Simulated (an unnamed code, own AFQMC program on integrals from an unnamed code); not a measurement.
**ZrN (quartet): AFQMC on the coupled-cluster ladder at distance Zr1–N2 = 2.392 Å, def2-SVP**

Aim: compute ZrN (quartet) with auxiliary-field quantum Monte Carlo on the same integrals as coupled cluster, and set the energies side by side.

Computed with the unnamed code, Gaussian basis, and an in-house AFQMC program on its integrals; all values are calculated. Level: def2-SVP, frozen cores.

The runs, in order: PBE (unrestricted); r2SCAN (unrestricted); PBE0 (unrestricted); B3LYP (unrestricted); wB97M-V (unrestricted); B2PLYP (unrestricted); CCSD(T) on UHF; CCSDT(Q) on UHF; Phaseless AFQMC, CISD trial on UHF; CCSD(T) on ROHF; CCSDT(Q) on ROHF; Phaseless AFQMC, CISD trial on ROHF.

5 further runs of the same task are left out: 1 for a known fault of the program, 4 that didn't finish.

## 1. The geometry

The geometry derives from a PBE0/def2-TZVP stationary point (not a proven minimum). One bond is set to the value named and the two fragments are kept rigid. No spin-orbit coupling is included. Elements past krypton take def2 core potentials.

2 atoms, charge 0, spin multiplicity 4.

Atoms are counted from 1 here; the program's logs count them from 0.

Bond lengths: Zr1–N2 2.392 Å.

## 2. PBE (unrestricted)

Contents of in.yaml:

```yaml
crystal:
  periodic: [false, false, false]
  atoms:
    - {symbol: Zr, position_ang: [0.000000, 0.000000, 0.000000]}
    - {symbol: N, position_ang: [0.000000, 0.000000, 2.392000]}
basis:
  gaussian: {orbitals: def2-SVP}
magnetization: {spin_polarized: true, initial_magnetization: 3}
hamiltonian: {xc: {name: PBE}}
output: {orbitals: {seedname: orbitals}}
```

Started as:

```console
> dft run in.yaml --threads 1 --pin off --events-out ev --progress --plain --max-ram 1382MiB
```

Standard output:

```text
Functional definition: PBE
  name "PBE"
  cite "Perdew, Burke & Ernzerhof, Phys. Rev. Lett. 77, 3865 (1996) doi:10.1103/PhysRevLett.77.3865"
  parent pbe
  parameter kappa = 0.804
  parameter beta = 0.06672455060314922
  exchange = pbe_x(kappa = kappa, mu = beta*pi^2/3)
  correlation = pbe_c(beta = beta)
450 factors; their error is unknown
mean field evaluation 1: about -2748.5229 eV, gradient 4.4e1 eV
mean field evaluation 2: about -2474.6336 eV, gradient 1.2e2 eV
mean field evaluation 4: about -2758.5407 eV, gradient 2.0e1 eV
mean field evaluation 8: about -2760.1205 eV, gradient 1.2e1 eV
mean field evaluation 16: about -2760.9219 eV, gradient 6.6e-2 eV
mean field evaluation 32: about -2760.9158 eV, gradient 3.2e-1 eV
mean field evaluation 64: about -2757.2634 eV, gradient 2.0e1 eV
mean field evaluation 96: about -2760.9166 eV, gradient 1.1e-1 eV
mean field evaluation 128: about -2759.8547 eV, gradient 5.5e0 eV
mean field evaluation 160: about -2760.9116 eV, gradient 8.1e-1 eV
mean field evaluation 192: about -2760.9244 eV, gradient 1.8e-1 eV
mean field evaluation 224: about -2760.0528 eV, gradient 7.3e0 eV
mean field evaluation 256: about -2760.9038 eV, gradient 3.5e-2 eV
mean field evaluation 288: about -2760.9179 eV, gradient 9.6e-6 eV
mean field -2760.91790581 eV, -101.4618616213 hartree, gradient 9.6e-6 eV, S^2 3.761604; 19 other end points of the search recorded, 0 dependent functions left out
reference -2760.91794979 eV, -101.4618632372 hartree; 11, 8 occupied and 34, 37 virtual orbitals, 450 factors
Total energy: -2760.91794979 eV, -101.4618632372 hartree
```

Wall time 20 s (1 thread of Arm Neoverse V2, shared host).

From the report: ⟨S²⟩ of the determinant 3.762 (pure quartet: 3.75).

## 3. r2SCAN (unrestricted)

Edit in.yaml of step 2 so:

```diff
@@ -8,3 +8,2 @@
 magnetization: {spin_polarized: true, initial_magnetization: 3}
-hamiltonian: {xc: {name: PBE}}
-output: {orbitals: {seedname: orbitals}}
+hamiltonian: {xc: {name: r2SCAN}}
```

The command is unchanged.

Standard output, shortened:

```text
Functional definition: r2SCAN
  name "r2SCAN"
  cite "Furness, Kaplan, Ning, Perdew & Sun, J. Phys. Chem. Lett. 11, 8208 (2020) doi:10.1021/acs.jpclett.0c02405"
  cite "Furness, Kaplan, Ning, Perdew & Sun, J. Phys. Chem. Lett. 11, 9248 (2020) doi:10.1021/acs.jpclett.0c03077"
  parent r2scan
[...]
450 factors; their error is unknown
[...]
mean field -2761.94398354 eV, -101.4995692822 hartree, gradient 1.8e-6 eV, S^2 4.229571; 10 other end points of the search recorded, 0 dependent functions left out
reference -2761.94401867 eV, -101.4995705732 hartree; 11, 8 occupied and 34, 37 virtual orbitals, 450 factors
Total energy: -2761.94401867 eV, -101.4995705732 hartree
```

Wall time 53 s (1 thread of Arm Neoverse V2, shared host).

From the report: ⟨S²⟩ of the determinant 4.230 (pure quartet: 3.75).

## 4. PBE0 (unrestricted)

Edit in.yaml of step 3 so:

```diff
@@ -8,2 +8,3 @@
 magnetization: {spin_polarized: true, initial_magnetization: 3}
-hamiltonian: {xc: {name: r2SCAN}}
+hamiltonian: {xc: {name: PBE0}}
+output: {orbitals: {seedname: orbitals}}
```

Same command.

Standard output, shortened:

```text
Functional definition: PBE0
  name "PBE0"
  cite "Adamo & Barone, J. Chem. Phys. 110, 6158 (1999) doi:10.1063/1.478522"
  cite "Perdew, Burke & Ernzerhof, Phys. Rev. Lett. 77, 3865 (1996) doi:10.1103/PhysRevLett.77.3865"
  parent pbe
[...]
470 factors; integrals over basis functions are off by at most 6.2e-4 eV
[...]
mean field -2759.86215875 eV, -101.4230636323 hartree, gradient 9.6e-6 eV, S^2 4.380697; 32 other end points of the search recorded, 0 dependent functions left out
reference -2759.86219247 eV, -101.4230648715 hartree; 11, 8 occupied and 34, 37 virtual orbitals, 470 factors
Total energy: -2759.86219247 eV, -101.4230648715 hartree
```

It took 32 s on 1 thread of Arm Neoverse V2, shared host.

From the report: ⟨S²⟩ of the determinant 4.381 (pure quartet: 3.75). The determinant is far from a pure spin state, so its energy mixes those of several spin states (harmless only where they are near-degenerate, as at dissociation).

## 5. B3LYP (unrestricted)

Edit in.yaml of step 4 so:

```diff
@@ -8,3 +8,2 @@
 magnetization: {spin_polarized: true, initial_magnetization: 3}
-hamiltonian: {xc: {name: PBE0}}
-output: {orbitals: {seedname: orbitals}}
+hamiltonian: {xc: {name: B3LYP}}
```

Launched as before.

Standard output, shortened:

```text
Functional definition: B3LYP
  name "B3LYP"
  cite "Stephens, Devlin, Chabalowski & Frisch, J. Phys. Chem. 98, 11623 (1994) doi:10.1021/j100096a001"
  cite "Becke, Phys. Rev. A 38, 3098 (1988) doi:10.1103/PhysRevA.38.3098"
  cite "Lee, Yang & Parr, Phys. Rev. B 37, 785 (1988) doi:10.1103/PhysRevB.37.785"
  cite "Vosko, Wilk & Nusair, Can. J. Phys. 58, 1200 (1980) doi:10.1139/p80-159"
[...]
470 factors; integrals over basis functions are off by at most 6.2e-4 eV
[...]
mean field -2762.52252903 eV, -101.5208304367 hartree, gradient 6.2e-6 eV, S^2 4.231591; 25 other end points of the search recorded, 0 dependent functions left out
reference -2762.52272716 eV, -101.5208377179 hartree; 11, 8 occupied and 34, 37 virtual orbitals, 470 factors
Total energy: -2762.52272716 eV, -101.5208377179 hartree
```

It took 28 s on 1 thread of Arm Neoverse V2, shared host.

From the report: ⟨S²⟩ of the determinant 4.232 (pure quartet: 3.75).

## 6. wB97M-V (unrestricted)

Edit in.yaml of step 5 so:

```diff
@@ -8,2 +8,3 @@
 magnetization: {spin_polarized: true, initial_magnetization: 3}
-hamiltonian: {xc: {name: B3LYP}}
+hamiltonian: {xc: {name: wB97M-V}}
+output: {orbitals: {seedname: orbitals}}
```

Same command.

Standard output, shortened:

```text
Functional definition: wB97M-V
  name "wB97M-V"
  cite "Mardirossian & Head-Gordon, J. Chem. Phys. 144, 214110 (2016) doi:10.1063/1.4952647"
  cite "Becke, J. Chem. Phys. 107, 8554 (1997) doi:10.1063/1.475007"
  cite "Vydrov & Van Voorhis, J. Chem. Phys. 133, 244103 (2010) doi:10.1063/1.3521275"
  # Of w^i u^j: cxij and so on, Table III.
[...]
  gx(w, u) = 1 - cx + cx01*u + cx10*w
  gss(w, u) = css00 + css04*u^4 + css10*w + css20*w^2 + css43*w^4*u^3
  gos(w, u) = cos00 + cos10*w + (cos20 + cos21*u)*w^2 + (cos60 + cos61*u)*w^6
[...]
      + integral(e_c_pw_mod_opposite_spin*gos(b97_w_opposite, b97_u_opposite)) + vv10(b, c)
470 factors; integrals over basis functions are off by at most 6.2e-4 eV
118 factors; integrals over basis functions are off by at most 7.2e-5 eV
[...]
mean field -2758.97104191 eV, -101.3903156923 hartree, gradient 6.6e-6 eV, S^2 4.179437; 25 other end points of the search recorded, 0 dependent functions left out
reference -2758.97108868 eV, -101.3903174111 hartree; 11, 8 occupied and 34, 37 virtual orbitals, 470 factors
Total energy: -2758.97108868 eV, -101.3903174111 hartree
```

Run time: 2.1 min. Hardware: 1 thread of Arm Neoverse V2, shared host; peak memory 0.25 GiB.

From the report: ⟨S²⟩ of the determinant 4.179 (pure quartet: 3.75).

## 7. B2PLYP (unrestricted)

Edit in.yaml of step 6 so:

```diff
@@ -8,3 +8,3 @@
 magnetization: {spin_polarized: true, initial_magnetization: 3}
-hamiltonian: {xc: {name: wB97M-V}}
-output: {orbitals: {seedname: orbitals}}
+hamiltonian: {xc: {name: B2PLYP}}
+correlation: {electrons: outside_noble_gas}
```

Launched as before.

Standard output, shortened:

```text
Functional definition: B2PLYP
  name "B2PLYP"
  cite "Grimme, J. Chem. Phys. 124, 034108 (2006) doi:10.1063/1.2148954"
  cite "Becke, Phys. Rev. A 38, 3098 (1988) doi:10.1103/PhysRevA.38.3098"
  cite "Lee, Yang & Parr, Phys. Rev. B 37, 785 (1988) doi:10.1103/PhysRevB.37.785"
[...]
470 factors; integrals over basis functions are off by at most 6.2e-4 eV
[...]
mean field -2754.66951849 eV, -101.2322376224 hartree, gradient 5.0e-6 eV, S^2 4.475942; 32 other end points of the search recorded, 0 dependent functions left out
5 core orbitals not correlated: weight in the atoms' cores, before any rotation towards them, 0.999 or more for the frozen orbitals, at most 0.001 for the correlated occupied ones
reference -2754.66964121 eV, -101.2322421324 hartree; 6, 3 occupied and 34, 37 virtual orbitals, 470 factors
second order -5.13876247 eV of doubles, -0.00000000 eV of singles
Total energy: -2756.05710708 eV, -101.2832305625 hartree
```

It took 48 s on 1 thread of Arm Neoverse V2, shared host.

From the report: ⟨S²⟩ of the determinant 4.476 (pure quartet: 3.75). The determinant is far from a pure spin state, so its energy mixes those of several spin states (harmless only where they are near-degenerate, as at dissociation).

## 8. CCSD(T) on UHF

Edit in.yaml of step 7 so:

```diff
@@ -8,3 +8,2 @@
 magnetization: {spin_polarized: true, initial_magnetization: 3}
-hamiltonian: {xc: {name: B2PLYP}}
-correlation: {electrons: outside_noble_gas}
+correlation: {method: ccsd_t, electrons: outside_noble_gas, hamiltonian_folder: ham}
```

Same command.

Standard output, shortened:

```text
Functional definition: HF
  name "HF"
  cite "Fock, Z. Phys. 61, 126 (1930) doi:10.1007/BF01340294"
  parent pbe
[...]
470 factors; integrals over basis functions are off by at most 6.2e-4 eV
[...]
mean field -2742.04039871 eV, -100.7681260308 hartree, gradient 2.4e-6 eV, S^2 4.646504; 53 other end points of the search recorded, 0 dependent functions left out
determinant -2742.04039871 eV, -100.7681260308 hartree, with singles and doubles -2746.54761129 eV, -100.9337630381 hartree
determinant -2741.99634741 eV, -100.7665071754 hartree, with singles and doubles -2746.52971889 eV, -100.9331055044 hartree
determinant -2741.98046523 eV, -100.7659235160 hartree, with singles and doubles -2746.54719537 eV, -100.9337477534 hartree
determinant -2741.88557983 eV, -100.7624365421 hartree, with singles and doubles -2746.51902306 eV, -100.9327124399 hartree
[...]
determinant -2741.60063181 eV, -100.7519648954 hartree, with singles and doubles -2746.15371009 eV, -100.9192874361 hartree
determinant -2741.46018242 eV, -100.7468034754 hartree, with singles and doubles -2746.44452095 eV, -100.9299745380 hartree
determinant -2741.45442498 eV, -100.7465918933 hartree, with singles and doubles -2746.55991871 eV, -100.9342153273 hartree
[...]
5 core orbitals not correlated: weight in the atoms' cores, before any rotation towards them, 0.996 or more for the frozen orbitals, at most 0.003 for the correlated occupied ones
reference -2741.88557984 eV, -100.7624365421 hartree; 6, 3 occupied and 34, 37 virtual orbitals, 470 factors
second order -3.65518767 eV of doubles, -0.00000000 eV of singles
cycle   1  -4.80385795 eV  change   -7.6e-6 eV  update   1.2e-5
[...]
cycle   4  -4.80387144 eV  change   -6.3e-6 eV  update   4.4e-6
perturbative correction -0.33575971 eV, -0.0123389419 hartree
Total energy: -2747.02521099 eV, -100.9513145032 hartree
```

Run time: 35 s. Hardware: 1 thread of Arm Neoverse V2, shared host.

From the report: ⟨S²⟩ of the determinant 4.730 (pure quartet: 3.75); correlation -5.1396 eV; T1 0.092; largest double amplitude 0.17. The determinant is far from a pure spin state, so its energy mixes those of several spin states (harmless only where they are near-degenerate, as at dissociation).

This run also writes the integrals to the folder ham.

## 9. CCSDT(Q) on UHF

Edit in.yaml of step 8 so:

```diff
@@ -8,2 +8,2 @@
 magnetization: {spin_polarized: true, initial_magnetization: 3}
-correlation: {method: ccsd_t, electrons: outside_noble_gas, hamiltonian_folder: ham}
+correlation: {method: ccsdt_q, electrons: outside_noble_gas}
```

Launched as before.

Standard output, shortened:

```text
Functional definition: HF
  name "HF"
  cite "Fock, Z. Phys. 61, 126 (1930) doi:10.1007/BF01340294"
  parent pbe
[...]
804 factors; integrals over basis functions are off by at most 1.4e-7 eV
[...]
mean field -2742.04044439 eV, -100.7681277096 hartree, gradient 2.2e-6 eV, S^2 4.646507; 59 other end points of the search recorded, 0 dependent functions left out
determinant -2742.04044439 eV, -100.7681277096 hartree, with singles and doubles -2746.54766189 eV, -100.9337648977 hartree
determinant -2741.99639169 eV, -100.7665088027 hartree, with singles and doubles -2746.52977943 eV, -100.9331077291 hartree
determinant -2741.98051396 eV, -100.7659253068 hartree, with singles and doubles -2746.54724642 eV, -100.9337496295 hartree
determinant -2741.88563069 eV, -100.7624384110 hartree, with singles and doubles -2746.51907329 eV, -100.9327142857 hartree
[...]
determinant -2741.46022874 eV, -100.7468051778 hartree, with singles and doubles -2746.44456237 eV, -100.9299760602 hartree
determinant -2741.38855755 eV, -100.7441713101 hartree, with singles and doubles -2746.57234807 eV, -100.9346720981 hartree
[...]
5 core orbitals not correlated: weight in the atoms' cores, before any rotation towards them, 0.996 or more for the frozen orbitals, at most 0.003 for the correlated occupied ones
reference -2741.88563069 eV, -100.7624384112 hartree; 6, 3 occupied and 34, 37 virtual orbitals, 804 factors
second order -3.65519281 eV of doubles, -0.00000000 eV of singles
cycle   1  -4.08194243 eV  change   -4.3e-1 eV  update   1.1e-1
[...]
cycle   6  -5.36894392 eV  change    9.6e-8 eV  update   7.8e-8
perturbative correction -0.16093771 eV, -0.0059143518 hartree
WARN: the results are in doubt because among natural orbitals full CI differs from the method by +0.088 eV
Total energy: -2747.41551232 eV, -100.9656578127 hartree
In doubt: among natural orbitals full CI differs from the method by +0.088 eV
```

It took 1.8 min on 1 thread of Arm Neoverse V2, shared host; peak memory 0.37 GiB.

From the report: ⟨S²⟩ of the determinant 4.730 (pure quartet: 3.75); correlation -5.5299 eV; T1 0.151; largest double amplitude 0.37. The determinant is far from a pure spin state, so its energy mixes those of several spin states (harmless only where they are near-degenerate, as at dissociation). The program marks this result as in doubt; its last lines say why.

## 10. Phaseless AFQMC, CISD trial on UHF

It reads the integrals that the CCSD(T) run on this determinant wrote.

Started as:

```console
> afqmc ham --method phaseless --trial cisd --walkers 60 --populations 1 --least-time 40 --time-step 0.005 --steps-per-block 50 --equilibration-blocks 40 --max-blocks 300 --target-error 0.00072 --factor-cut 1e-05 --start spin_pure --seed 8428 --release-times 0.24,0.6,1.2,2,3,4.2 --release-step 0.04 --release-every 4 --taylor-order 6
```

Standard output:

```text
orbitals 40  electrons 6 3  factors 314 of 470
reference energy -100.76243654 Eh
CCSD correlation -0.17653890 Eh in 34 cycles, weight of the determinant in the CISD state 0.6795
energy of the start -100.904044 Eh
 block  time / (1/Eh)  mean weight  energy / Eh
     1     0.250  1.0015  -100.926068
     2     0.500  1.0021  -100.936677
     3     0.750  1.0013  -100.942482
     4     1.000  0.9991  -100.957839
     5     1.250  1.0010  -100.952827
     6     1.500  0.9995  -100.947596
     7     1.750  0.9989  -100.943717
     8     2.000  0.9995  -100.945007
     9     2.250  1.0010  -100.951193
    10     2.500  0.9996  -100.955546
    17     4.250  1.0013  -100.960831
    25     6.250  1.0004  -100.935293
    33     8.250  1.0008  -100.958016
    41    10.250  0.9988  -100.944091
    49    12.250  1.0020  -100.956472
    57    14.250  1.0022  -100.970268
    65    16.250  1.0002  -100.981648
    73    18.250  1.0017  -100.960173
    81    20.250  1.0001  -100.967630
    89    22.250  1.0036  -100.967040
    97    24.250  0.9980  -100.986349
   105    26.250  1.0010  -100.949113
   113    28.250  0.9984  -100.945224
   121    30.250  0.9984  -100.976626
   129    32.250  1.0016  -100.953392
   137    34.250  0.9999  -100.945474
   145    36.250  1.0008  -100.948661
   153    38.250  0.9988  -100.972441
   161    40.250  0.9998  -100.953809
   169    42.250  1.0015  -100.957771
   177    44.250  1.0003  -100.949278
   185    46.250  1.0020  -100.950569
   193    48.250  0.9983  -100.962732
   201    50.250  0.9992  -100.949895
   209    52.250  0.9826  -100.995720
   217    54.250  0.9990  -100.954697
   225    56.250  0.9991  -100.950516
   233    58.250  0.9977  -100.957672
   241    60.250  0.9988  -100.965300
   249    62.250  0.9977  -100.958078
   257    64.250  0.9984  -100.940962
   265    66.250  0.9962  -100.958992
   273    68.250  0.9973  -100.950995
   281    70.250  0.9980  -100.929583
   289    72.250  0.9981  -100.979652
   297    74.250  1.0045  -100.927324
   305    76.250  0.9984  -100.948785
   313    78.250  0.9998  -100.967832
   321    80.250  1.0022  -100.953475
   329    82.250  1.0011  -100.976112
   337    84.250  0.9990  -100.940949
blocks merged  error / Eh  count
     1  0.000688  300
     2  0.000840  150
     4  0.001001  75
     8  0.001134  37
    16  0.001201  18
    32  0.001230  9
released: time / (1/Eh)  energy / Eh  error  mean overlap
  0.24  -100.955626  0.001310  0.9993
  0.60  -100.958117  0.001982  0.9902
  1.20  -100.958835  0.001916  0.9920
  2.00  -100.957142  0.002409  1.0137
  3.00  -100.956191  0.003223  1.0292
  4.20  -100.951028  0.005173  1.1278
energy -100.954351 +/- 0.001201 Eh
```

Energy -2747.1078 ± 0.0327 eV. Caveats: constraint bias not in the error; error above the target.

## 11. CCSD(T) on ROHF

Contents of in.yaml:

```yaml
crystal:
  periodic: [false, false, false]
  atoms:
    - {symbol: Zr, position_ang: [0.000000, 0.000000, 0.000000]}
    - {symbol: N, position_ang: [0.000000, 0.000000, 2.392000]}
basis:
  gaussian: {orbitals: def2-SVP}
magnetization: {spin_polarized: false, initial_magnetization: 3}
correlation: {method: ccsd_t, electrons: outside_noble_gas, hamiltonian_folder: ham}
```

Started as:

```console
> dft run in.yaml --threads 1 --pin off --events-out ev --progress --plain --max-ram 1382MiB
```

Standard output, shortened:

```text
Functional definition: HF
  name "HF"
  cite "Fock, Z. Phys. 61, 126 (1930) doi:10.1007/BF01340294"
  parent pbe
[...]
470 factors; integrals over basis functions are off by at most 6.2e-4 eV
[...]
mean field -2741.49638482 eV, -100.7481338890 hartree, gradient 2.9e-6 eV, S^2 3.750000; 48 other end points of the search recorded, 0 dependent functions left out
[...]
determinant -2741.49638482 eV, -100.7481338890 hartree, with singles and doubles -2746.56997533 eV, -100.9345849014 hartree
determinant -2741.03296732 eV, -100.7311036102 hartree, with singles and doubles -2746.10506935 eV, -100.9174999218 hartree
determinant -2740.77098858 eV, -100.7214760689 hartree, with singles and doubles -2745.49315423 eV, -100.8950124560 hartree
determinant -2740.58491070 eV, -100.7146378330 hartree, with singles and doubles -2745.85332897 eV, -100.9082486336 hartree
[...]
determinant -2741.03296732 eV, -100.7311036102 hartree, with singles and doubles -2746.12409019 eV, -100.9181989246 hartree
determinant -2739.82422305 eV, -100.6866830774 hartree, with singles and doubles -2746.34657467 eV, -100.9263750787 hartree
determinant -2739.81877065 eV, -100.6864827055 hartree, with singles and doubles -2746.33751049 eV, -100.9260419759 hartree
unrestricted determinant -2742.04039871 eV, -100.7681260308 hartree, S^2 4.6465
5 core orbitals not correlated: weight in the atoms' cores, before any rotation towards them, 0.998 or more for the frozen orbitals, at most 0.001 for the correlated occupied ones
reference -2739.82422305 eV, -100.6866830774 hartree; 6, 3 occupied and 34, 37 virtual orbitals, 470 factors
second order -6.23457575 eV of doubles, -0.05720970 eV of singles
cycle   1  -6.52234257 eV  change    9.1e-6 eV  update   7.2e-6
perturbative correction -0.77790457 eV, -0.0285874658 hartree
Total energy: -2747.12447019 eV, -100.9549622118 hartree
```

Wall time 25 s (1 thread of Arm Neoverse V2, shared host).

From the report: correlation -7.3002 eV; T1 0.099; largest double amplitude 0.15.

This run also writes the integrals to the folder ham.

(Part 1 of 2 ends here.)
